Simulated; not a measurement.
# Al on SnSe (110)

Aim: for SnSe, compare the adsorption sites of Al.

Method: DFT PBEsol, scalar-relativistic, plane waves, PAW.

5 further runs of the same task are left out: 3 that didn't finish, 2 set aside as unsound or not needed.

### 1 The starting structure

The structure is orthorhombic, space group Pmm2 (No. 25). The conventional cell has a = 4.204 Å, b = 5.946 Å, c = 23.306 Å, α = 90.00°, β = 90.00°, γ = 90.00°. Sn (site symmetry mm2) is surrounded by 4 Se at 2.97 Å. Around Se (site symmetry mm2) lie 4 Sn at 2.97 Å. Sn (site symmetry mm2) is surrounded by 6 Se at 2.97 to 3.20 Å. Se (site symmetry mm2) has 6 Sn at 2.97 to 3.18 Å in its first shell of neighbours. Around Sn (site symmetry mm2) lie 6 Se at 2.79 to 3.18 Å. Around Se (site symmetry mm2) lie 6 Sn at 2.78 to 3.20 Å. Sn (site symmetry mm2) is surrounded by 4 Se at 2.78 to 2.97 Å. Se (site symmetry mm2) has 4 Sn at 2.79 to 2.97 Å in its first shell of neighbours.

Structure file:

```xyz
8
Lattice="4.2041 0.0000 0.0000 0.0000 5.9455 0.0000 0.0000 0.0000 23.3062" Properties=species:S:1:pos:R:3 pbc="T T T"
Sn    2.1021    2.9728    8.5000
Se    2.1021    0.0000    8.5000
Sn    0.0000    0.0000   10.6021
Se    0.0000    2.9728   10.6021
Sn    2.1021    2.9728   12.9929
Se    2.1021    0.0000   13.0184
Sn    0.0000    0.0000   14.8406
Se    0.0000    2.9728   14.8235
```

Miller indices refer to the conventional cell of the relaxed bulk, Fm-3m (No. 225): a = 5.946 Å, b = 5.946 Å, c = 5.946 Å, α = 90.00°, β = 90.00°, γ = 90.00°.

It is a (110) slab, 6.3 Å thick as cut, with 17 Å of vacuum; its outer planes are SnSe (top) and SnSe (bottom). An earlier relaxation, lower half held, gave -45498.1191 eV, gap on the mesh 0.75 eV, ionisation potential 4.59 eV, electron affinity 3.84 eV.

### 2 Start: Al, top (Sn)

With the adsorbate the run is spin-polarised.

Contents of input.yaml:

```yaml
crystal:
  lattice:
    - [4.2041099658, 0.0, 0.0]
    - [0.0, 5.9455093314, 0.0]
    - [0.0, 0.0, 25.3061649488]
  atoms:
    - { symbol: Sn, position: [0.5, 0.5, 0.3358865327] }
    - { symbol: Se, position: [0.5, 0.0, 0.3358865327] }
    - { symbol: Sn, position: [0.0, 0.0, 0.4189514691] }
    - { symbol: Se, position: [0.0, 0.5, 0.4189514691] }
    - { symbol: Sn, position: [0.5, 0.5, 0.5134284452] }
    - { symbol: Se, position: [0.5, 0.0, 0.5144367139] }
    - { symbol: Sn, position: [0.0, 0.0, 0.5864401515] }
    - { symbol: Se, position: [0.0, 0.5, 0.5857662512] }
    - { symbol: Al, position: [0.0, 0.0, 0.6891819145], spin: 1.0 }
basis:
  ecutwfc: 420
kpoints:
  mp_grid: { grid: [6, 5, 1] }
hamiltonian:
  xc: pbesol
scf:
  occupations: { method: gaussian, width: 0.05 }
output:
  forces: true
  eigenvalues: true
  populations: true
magnetization:
  spin_polarized: true
relax:
  adjacent_minimum: "off"
  f_tol: 0.03
  max_steps: 70
  constraints: [{ sites: [0, 1, 2, 3] }]
efield:
  axis: 3
  dipole_correction: true
  ramp_width: 0.04
```

Command:

```bash
dft run input.yaml --threads 2 --pin off --max-ram 5120MiB --backend cpu --events-out ev --progress --plain --runs-dir out
```

Output:

```text
Warning: RAYON_NUM_THREADS=2 ignored (pool sized by the plan → 2); use --threads N
Engine: dft, x86_64-unknown-linux-gnu
Pseudopotentials: kind: paw
Pseudopotential: Sn, paw, valence charge 14, recommended cutoff 420 eV (normal), Sn.paw
Pseudopotential: Se, paw, valence charge 16, recommended cutoff 420 eV (normal), Se.paw
Pseudopotential: Al, paw, valence charge 3, recommended cutoff 420 eV (normal), Al.paw
Functional definition: PBEsol
  exchange = pbesol_x
  correlation = pbesol_c
Crystal: 9 atoms, lattice volume = 632.542 Å³
Basis set: ecut = 420 eV, 12241 PW (Γ), exchange–correlation on 60×80×360 points (8 copies of the dense FFT grid, shifted against one another)
Bands: 75, of which v1, the nominal top of the filled ones, is band 62 counted from 1 (61 counted from 0)
Symmetry: 4 space group operations
k-points: 12 of 30
Non-local potential: Sn, projectors of the file, l = 0: 2, l = 1: 2, l = 2: 2, l = 3: 2
Non-local potential: Se, projectors of the file, l = 0: 2, l = 1: 2, l = 2: 3, l = 3: 1
Non-local potential: Al, projectors of the file, l = 0: 2, l = 1: 2, l = 2: 1
PAW form: soft (Blöchl's): semilocal exchange-correlation on the pseudo side does not see the compensation charge
PAW frozen core: Sn, regenerated for the run's functional, and the local potential with it (the file was generated under x = pbe(κ = 0.804, μ = 0.2195149727645171), c = pbe(β = 0.06672455060314922))
PAW frozen core: Se, regenerated for the run's functional, and the local potential with it (the file was generated under x = pbe(κ = 0.804, μ = 0.2195149727645171), c = pbe(β = 0.06672455060314922))
PAW frozen core: Al, regenerated for the run's functional, and the local potential with it (the file was generated under x = pbe(κ = 0.804, μ = 0.2195149727645171), c = pbe(β = 0.06672455060314922))
PAW one-centre angular grid: Sn, 590 points (default); XC on 64 Gauss nodes
PAW one-centre angular grid: Se, 590 points (default); XC on 64 Gauss nodes
PAW one-centre angular grid: Al, 110 points (default); XC on 64 Gauss nodes
Initial density: superposition of atomic densities (neutral atoms: chi_scale 0, normalization atom)
Starting moments: Σ|m| = 1 μB on 1 of 9 sites
Initial wavefunctions: pseudopotential atomic-orbital guess
Functional: x = pbesol(κ = 0.804, μ = 0.12345679012345678), c = pbesol(β = 0.046)
SCF iter   1: F=—  HF=-46021.414278 eV  |F-HF|=—  |Δ(HF+E_count)|=         —  Δρ=8.53e-3 (↑8.53e-3 ↓7.94e-3)  dr2=4.85e0  dr2_m=3.44e-2  M=0.458 μB ∫|m|=0.495 μB  β_m=0.30  ethr=3.10e-3  p=-0.000 e·Å  D=-3.39e-6 V/Å  ΔV_dip=0.00 eV  dr2_dipole=3.96e-1  V_vac-E_F(+/−)=4.79/4.79 eV  ⟨swp⟩=9.0  Hψ=8257  notcnv=0  defer=8
efield: sawtooth ramp at fractional position 0.9925 (placed from the atoms, in the widest stretch of the axis that holds none; the zero of the levels goes with the place), width 0.0400; the density the first Hamiltonian is built on has a dipole p = -0.000 e·Å; the dipole correction subtracts the counter field D = -3.39e-6 V/Å, which shifts the + side's vacuum level by +0.00 eV against the − side's; the planar-averaged density in the ramp window peaks in size at 1.0e-5 e/Å³
preconditioner: auto → LDOS  [metal: Δε(μ)=0.052 eV  Ē_g=6.484 eV  σ=0.050 eV  W_gap=0.44  n_scr=96 (ndim 8)  ℏωp=8.7 eV  f_vac=0.543  D(μ)=3.28/eV (n_scr^D=6)]
spin=Collinear: LDOS preconditioning applied to the charge; magnetization (m = ρ↑ − ρ↓) channel mixes plain (no charge-response kernel on spin).
SCF iter   2: F=—  HF=-46020.592391 eV  |F-HF|=—  |Δ(HF+E_count)|=   8.22e-1  Δρ=5.06e-3 (↑5.06e-3 ↓4.48e-3)  dr2=1.56e0  dr2_m=2.05e-2  M=0.362 μB ∫|m|=0.405 μB  β_m=0.30  ethr=3.10e-3  p=-0.009 e·Å  D=-2.62e-3 V/Å  ΔV_dip=0.07 eV  dr2_dipole=3.26e-1  V_vac-E_F(+/−)=4.49/4.42 eV  ⟨swp⟩=2.1  Hψ=2292  notcnv=0  defer=171  κ⁻¹=1.0e0(r=1)
SCF iter   3: F=—  HF=-46020.377444 eV  |F-HF|=—  |Δ(HF+E_count)|=   2.15e-1  Δρ=2.69e-3 (↑2.69e-3 ↓2.29e-3)  dr2=3.44e-1  dr2_m=1.14e-2  M=0.332 μB ∫|m|=0.368 μB  β_m=0.30  ethr=1.27e-3  p=0.006 e·Å  D=1.57e-3 V/Å  ΔV_dip=-0.04 eV  dr2_dipole=1.39e-1  V_vac-E_F(+/−)=4.18/4.22 eV  ⟨swp⟩=2.3  Hψ=2130  notcnv=0  defer=171  κ⁻¹=4.5e-2(r=2)
SCF iter   4: F=—  HF=-46020.367650 eV  |F-HF|=—  |Δ(HF+E_count)|=   9.79e-3  Δρ=1.35e-3 (↑1.35e-3 ↓1.16e-3)  dr2=6.10e-2  dr2_m=6.35e-3  M=0.314 μB ∫|m|=0.343 μB  β_m=0.30  ethr=2.79e-4  p=0.033 e·Å  D=9.31e-3 V/Å  ΔV_dip=-0.24 eV  dr2_dipole=2.11e-2  V_vac-E_F(+/−)=4.01/4.25 eV  ⟨swp⟩=2.1  Hψ=2239  notcnv=0  defer=171  κ⁻¹=9.6e-3(r=3)
SCF iter   5: F=—  HF=-46020.376271 eV  |F-HF|=—  |Δ(HF+E_count)|=   8.62e-3  Δρ=9.29e-4 (↑8.88e-4 ↓9.29e-4)  dr2=8.32e-3  dr2_m=3.83e-3  M=0.282 μB ∫|m|=0.308 μB  β_m=0.30  ethr=4.96e-5  p=0.044 e·Å  D=1.26e-2 V/Å  ΔV_dip=-0.32 eV  dr2_dipole=7.27e-4  V_vac-E_F(+/−)=3.91/4.23 eV  ⟨swp⟩=2.0  Hψ=1997  notcnv=0  defer=171  κ⁻¹=6.3e-4(r=4)
SCF iter   6: F=—  HF=-46020.381568 eV  |F-HF|=—  |Δ(HF+E_count)|=   5.30e-3  Δρ=6.70e-4 (↑6.70e-4 ↓6.59e-4)  dr2=2.07e-3  dr2_m=2.30e-3  M=0.268 μB ∫|m|=0.290 μB  β_m=0.30  ethr=6.77e-6  p=0.048 e·Å  D=1.36e-2 V/Å  ΔV_dip=-0.34 eV  dr2_dipole=3.59e-4  V_vac-E_F(+/−)=3.93/4.27 eV  ⟨swp⟩=2.0  Hψ=2150  notcnv=0  defer=171  κ⁻¹=2.2e-4(r=5)
SCF iter   7: F=—  HF=-46020.385228 eV  |F-HF|=—  |Δ(HF+E_count)|=   3.66e-3  Δρ=5.17e-4 (↑4.85e-4 ↓5.17e-4)  dr2=5.01e-4  dr2_m=1.40e-3  M=0.252 μB ∫|m|=0.272 μB  β_m=0.88  ethr=1.69e-6  p=0.051 e·Å  D=1.45e-2 V/Å  ΔV_dip=-0.37 eV  dr2_dipole=2.14e-5  V_vac-E_F(+/−)=3.91/4.28 eV  ⟨swp⟩=2.0  Hψ=2142  notcnv=0  defer=171
Mixer restart at iter 7: flushing history
spin-set hold released at iteration 7 (site moments contracting): the magnetisation degrees of freedom join the quasi-Newton model from the next iteration; the mixer history was flushed
SCF iter   8: F=—  HF=-46020.390278 eV  |F-HF|=—  |Δ(HF+E_count)|=   5.05e-3  Δρ=2.38e-4 (↑1.85e-4 ↓2.38e-4)  dr2=1.17e-3  dr2_m=2.14e-4  M=0.212 μB ∫|m|=0.225 μB  β_m=0.43  ethr=4.08e-7  p=0.051 e·Å  D=1.45e-2 V/Å  ΔV_dip=-0.37 eV  dr2_dipole=2.03e-4  V_vac-E_F(+/−)=3.93/4.29 eV  ⟨swp⟩=2.6  Hψ=2108  notcnv=0  defer=171
density mixer auto → msr1: a metal under ldos (density of states about μ 0.50 of a free-electron gas's, 96 screened modes)
SCF iter   9: F=—  HF=-46020.390620 eV  |F-HF|=—  |Δ(HF+E_count)|=   3.42e-4  Δρ=1.87e-4 (↑1.37e-4 ↓1.87e-4)  dr2=8.72e-4  dr2_m=1.28e-4  M=0.205 μB ∫|m|=0.217 μB  β_m=0.71  ethr=4.08e-7  p=0.051 e·Å  D=1.46e-2 V/Å  ΔV_dip=-0.37 eV  dr2_dipole=2.05e-4  V_vac-E_F(+/−)=3.93/4.30 eV  ⟨swp⟩=1.8  Hψ=1776  notcnv=0  defer=171
SCF iter  10: F=—  HF=-46020.391070 eV  |F-HF|=—  |Δ(HF+E_count)|=   4.50e-4  Δρ=8.57e-5 (↑5.66e-5 ↓8.57e-5)  dr2=2.43e-4  dr2_m=2.45e-5  M=0.189 μB ∫|m|=0.197 μB  β_m=0.82  ethr=4.08e-7  p=0.051 e·Å  D=1.46e-2 V/Å  ΔV_dip=-0.37 eV  dr2_dipole=7.24e-5  V_vac-E_F(+/−)=3.93/4.30 eV  ⟨swp⟩=2.0  Hψ=2071  notcnv=0  defer=171
SCF iter  11: F=—  HF=-46020.391185 eV  |F-HF|=—  |Δ(HF+E_count)|=   1.15e-4  Δρ=3.93e-5 (↑2.99e-5 ↓3.93e-5)  dr2=8.16e-5  dr2_m=3.15e-6  M=0.178 μB ∫|m|=0.184 μB  β_m=0.73  ethr=1.97e-7  p=0.051 e·Å  D=1.46e-2 V/Å  ΔV_dip=-0.37 eV  dr2_dipole=2.44e-5  V_vac-E_F(+/−)=3.94/4.30 eV  ⟨swp⟩=2.0  Hψ=2087  notcnv=0  defer=171
SCF iter  12: F=—  HF=-46020.391195 eV  |F-HF|=—  |Δ(HF+E_count)|=   1.05e-5  Δρ=1.19e-5 (↑9.22e-6 ↓1.19e-5)  dr2=5.51e-6  dr2_m=3.60e-7  M=0.170 μB ∫|m|=0.176 μB  β_m=0.71  ethr=1.83e-8  p=0.051 e·Å  D=1.45e-2 V/Å  ΔV_dip=-0.37 eV  dr2_dipole=1.03e-6  V_vac-E_F(+/−)=3.94/4.30 eV  ⟨swp⟩=12.6  Hψ=9082  notcnv=0
SCF iter  13: F=—  HF=-46020.391198 eV  |F-HF|=—  |Δ(HF+E_count)|=   2.33e-6  Δρ=6.94e-6 (↑5.69e-6 ↓6.94e-6)  dr2=1.48e-6  dr2_m=1.58e-7  M=0.168 μB ∫|m|=0.173 μB  β_m=0.76  ethr=4.48e-9  p=0.051 e·Å  D=1.45e-2 V/Å  ΔV_dip=-0.37 eV  dr2_dipole=4.06e-7  V_vac-E_F(+/−)=3.94/4.30 eV  ⟨swp⟩=5.8  Hψ=5810  notcnv=0
SCF iter  14: F=—  HF=-46020.391199 eV  |F-HF|=—  |Δ(HF+E_count)|=   1.52e-6  Δρ=3.62e-6 (↑3.12e-6 ↓3.62e-6)  dr2=2.44e-7  dr2_m=4.81e-8  M=0.166 μB ∫|m|=0.171 μB  β_m=0.77  ethr=1.20e-9  p=0.051 e·Å  D=1.45e-2 V/Å  ΔV_dip=-0.37 eV  dr2_dipole=1.53e-9  V_vac-E_F(+/−)=3.94/4.30 eV  ⟨swp⟩=5.8  Hψ=5373  notcnv=0
SCF iter  15: F=-46020.391200 eV  HF=-46020.391200 eV  |F-HF|=3.70e-8  |Δ(HF+E_count)|=   4.90e-7  Δρ=1.87e-6 (↑1.60e-6 ↓1.87e-6)  dr2=4.99e-8  dr2_m=1.43e-8  M=0.164 μB ∫|m|=0.170 μB  ethr=1.98e-10  p=0.051 e·Å  D=1.45e-2 V/Å  ΔV_dip=-0.37 eV  dr2_dipole=6.30e-9  V_vac-E_F(+/−)=3.94/4.30 eV  ⟨swp⟩=4.9  Hψ=4385  notcnv=0
SCF 1 converged in 15 iterations: F = -46020.391200 eV  dr2 = 4.99e-8
relax step   1: F+E_penalty+E_count = -46020.39119960 eV  Δ(F+E_penalty+E_count) = +0.000e0 eV  max|allowed force component| = 9.584e-1 eV/Å  Δτ_max = 0.0000 Å  (15 SCF iters, dr2 threshold 2.25e-5 eV, accepted)
[... 17 lines left out ...]
relax step   2: F+E_penalty+E_count = -46020.48059579 eV  Δ(F+E_penalty+E_count) = -8.940e-2 eV  max|allowed force component| = 1.951e-1 eV/Å  Δτ_max = 0.1963 Å  (7 SCF iters, dr2 threshold 5.74e-5 eV, accepted)
[... 14 lines left out ...]
relax step   3: F+E_penalty+E_count = -46020.48773511 eV  Δ(F+E_penalty+E_count) = -7.139e-3 eV  max|allowed force component| = 5.570e-2 eV/Å  Δτ_max = 0.0637 Å  (8 SCF iters, dr2 threshold 2.38e-6 eV, accepted)
[... 15 lines left out ...]
relax step   4: F+E_penalty+E_count = -46020.48837455 eV  Δ(F+E_penalty+E_count) = -6.394e-4 eV  max|allowed force component| = 2.714e-2 eV/Å  Δτ_max = 0.0162 Å  (9 SCF iters, accepted)
SCF converged after 9 iterations
Magnetization: 0.3055 μB (61.6528 up, 61.3472 down)
Absolute magnetization: 0.3156 μB (∫|ρ↑−ρ↓|, with the PAW one-centre terms)
Spin contamination: 0.0082 ħ² per cell (⟨S²⟩ above its minimum at these occupations)
Per-site moments (μB) at R_I (Å): [(0.005076173819595127, 1.2262612993268194), (0.005980946682898841, 1.2262612993268194), (0.00694952033905483, 1.2262612993268194), (0.0004458599736064241, 1.2262612993268194), (0.003367709243228665, 1.1702898859385567), (0.01018860976739827, 1.1398467371808432), (0.01337679457619874, 1.1350820664282149), (-0.001818040343963915, 1.1702898859385567), (0.047404582805412106, 1.1350820664282149)]
Free energy (F): -46020.488375 eV
Harris-Foulkes:  -46020.488375 eV  (|F-HF|=2.21e-9)
Internal energy: -46020.483579 eV  (E = F + TS)
E sigma→0 (E₀):  -46020.485977 eV
Entropy (-TS):   -0.004796 eV (-0.533 meV/atom)
Fermi energy:    0.888147 eV
Dipole field:    D = 0.019313 V/Å  (p = 0.067511 e·Å, saw-weighted, corrected)
Work function:   Φ+ = 3.7432 eV   Φ− = 4.2319 eV
Levels:          The Fermi level and band energies are counted from a zero that moves with the ramp; work functions are not
--- Per-component energies (eV) ---
  E_band       = -2913.189157
  E_kinetic    = 1228.222325
  E_local      = -112137.120107  (includes V_loc(G=0)·N_el)
  E_nonlocal   = -2482.032383
  E_hartree    = 55904.889285
  E_xc         = -1964.852626
  E_vxc        = -801.247478  (∫ρ·V_xc dr)
  E_paw        = -24175.135768  (= ΣΔE_a)
  E_vpaw       = -533.420610  (= ΣTr[D̂ρ^β])
  E_aug_tail   = -0.002412  (compensation charges beyond the density's cutoff)
  E_efield     = 0.000652  (sawtooth field / dipole correction)
  E_vefield    = 2.629324  (∫n·V_field dr)
  E_ewald      = 37600.355156
  E_core_change = 5.192300  (= ΣΔE_core)
  E_smearing   = -0.004796  (= −TS)
  E_closure    = -0.000000  (closes the sum)
  Σ components = -46020.488375   (vs F -46020.488375, Δ=0.00e0)
--- Forces (eV/Å), atoms counted from 1 ---
  atom   1  Sn     0.00000000     0.00000000     0.93099393
  atom   2  Se     0.00000000     0.00000000     0.91465592
  atom   3  Sn     0.00000000    -0.00000000    -1.13808370
  atom   4  Se    -0.00000000     0.00000000    -0.71417968
  atom   5  Sn    -0.00000000    -0.00000000    -0.01097806
  atom   6  Se    -0.00000000     0.00000000     0.01917132
  atom   7  Sn     0.00000000     0.00000000    -0.02714009
  atom   8  Se    -0.00000000     0.00000000     0.00959359
  atom   9  Al    -0.00000000    -0.00000000     0.01597577
  max |Σ_I F_I| component: 9.00e-6 eV/Å
--- Band table (eV; the first three rows and the last of 24) ---
  k-point 0 ↑: bands = ["-47.5475", "-47.5423", "-47.5239", "-47.4896", "-47.4893", "-47.0241", "-47.0234", "-47.0184", "-47.0164", "-47.0158", "-46.9837", "-46.9731", "-46.9670", "-46.9384", "-46.9361", "-46.4366", "-46.4277", "-46.4272", "-46.4069", "-46.4059", "-21.0366", "-21.0040", "-21.0012", "-20.9986", "-20.9872", "-20.9815", "-20.9726", "-20.9377", "-20.9255", "-20.9164", "-20.8433", "-20.8135", "-20.8004", "-20.7909", "-20.7824", "-20.6962", "-20.6739", "-20.6603", "-20.6600", "-20.6560", "-13.3761", "-12.4714", "-12.1122", "-11.4856", "-6.8399", "-6.0623", "-5.9462", "-5.0194", "-4.7946", "-3.8752", "-3.7080", "-2.9285", "-2.5674", "-2.1234", "-1.8761", "-1.7199", "-1.3077", "-1.0621", "-0.7805", "-0.4248", "0.0685", "0.8386", "2.0000", "2.3035", "2.4774", "2.7689", "3.4802", "3.4858", "3.7902", "4.4102", "4.5820", "4.5902", "4.8196", "4.8970", "5.0625"]
[... 3 lines left out ...]
--- Relaxed structure (4 steps of the walk, 4 accepted, 0 SCFs on fresh bases) ---
  F+E_penalty+E_count = -46020.48837455 eV   max|allowed force component| = 2.714e-2 eV/Å
  atoms:
    - { symbol: Sn, position: [0.5, 0.5000000000000001, 0.3358865327] }
    - { symbol: Se, position: [0.5, 0.0, 0.3358865327] }
    - { symbol: Sn, position: [0.0, 0.0, 0.4189514690999999] }
    - { symbol: Se, position: [0.0, 0.5000000000000001, 0.4189514690999999] }
    - { symbol: Sn, position: [0.5, 0.5000000000000001, 0.5152318399332989] }
    - { symbol: Se, position: [0.5, 1.0730187415718836e-34, 0.5098984789363925] }
    - { symbol: Sn, position: [3.4277458160774802e-34, 1.2552294712727695e-34, 0.5807744486193371] }
    - { symbol: Se, position: [7.444230015600271e-35, 0.5000000000000001, 0.5905232714457834] }
    - { symbol: Al, position: [3.1834820186905966e-34, 1.0122818316715884e-34, 0.6895113554560452] }
--- Löwdin populations: 9 sites ---
  site symbol       q [e]    m [muB]
     0     Sn     13.6024     0.0148
     1     Se     16.3601     0.0090
     2     Sn     13.6783     0.0144
     3     Se     16.2802     0.0000
     4     Sn     13.6629     0.0094
     5     Se     16.2064     0.0170
     6     Sn     13.6839     0.0529
     7     Se     16.3148    -0.0026
     8     Al      2.9272     0.1826
  spilling = 0.002307 (of n_electrons = 123.000000)
```

It took 90 s on 2 threads of AMD EPYC 9R45 (Zen 5), shared host; peak memory 1.5 GiB.

The steps of the relaxation:

| step | E - E(step 1) (eV/cell) | largest force component (eV/Å) |
| --- | --- | --- |
| 1 | 0.0000 | 0.9584 |
| 2 | -0.0894 | 0.1951 |
| 3 | -0.0965 | 0.0557 |
| 4 | -0.0972 | 0.0271 |

Step 1 is the start.

The cell repeats along c, and a dipole correction in the vacuum removes the field between the copies.

Atoms 1, 2, 3, 4, counted from 1, stay fixed.

This gives work function 3.74 eV (top face), 4.23 eV (bottom face); dipole along +c 0.068 e·Å per cell.

Per atom:

```
atom  moment in the atom's sphere (μB)  Löwdin electrons
 Sn1                              0.01             13.60
 Se2                              0.01             16.36
 Sn3                              0.01             13.68
 Se4                              0.00             16.28
 Sn5                              0.00             13.66
 Se6                              0.01             16.21
 Sn7                              0.01             13.68
 Se8                              0.00             16.31
 Al9                              0.05              2.93
```

The Löwdin counts miss 0.28 of the 123 electrons, which the atomic orbitals do not span, so they are no charges.

[end of part 1 of 3]
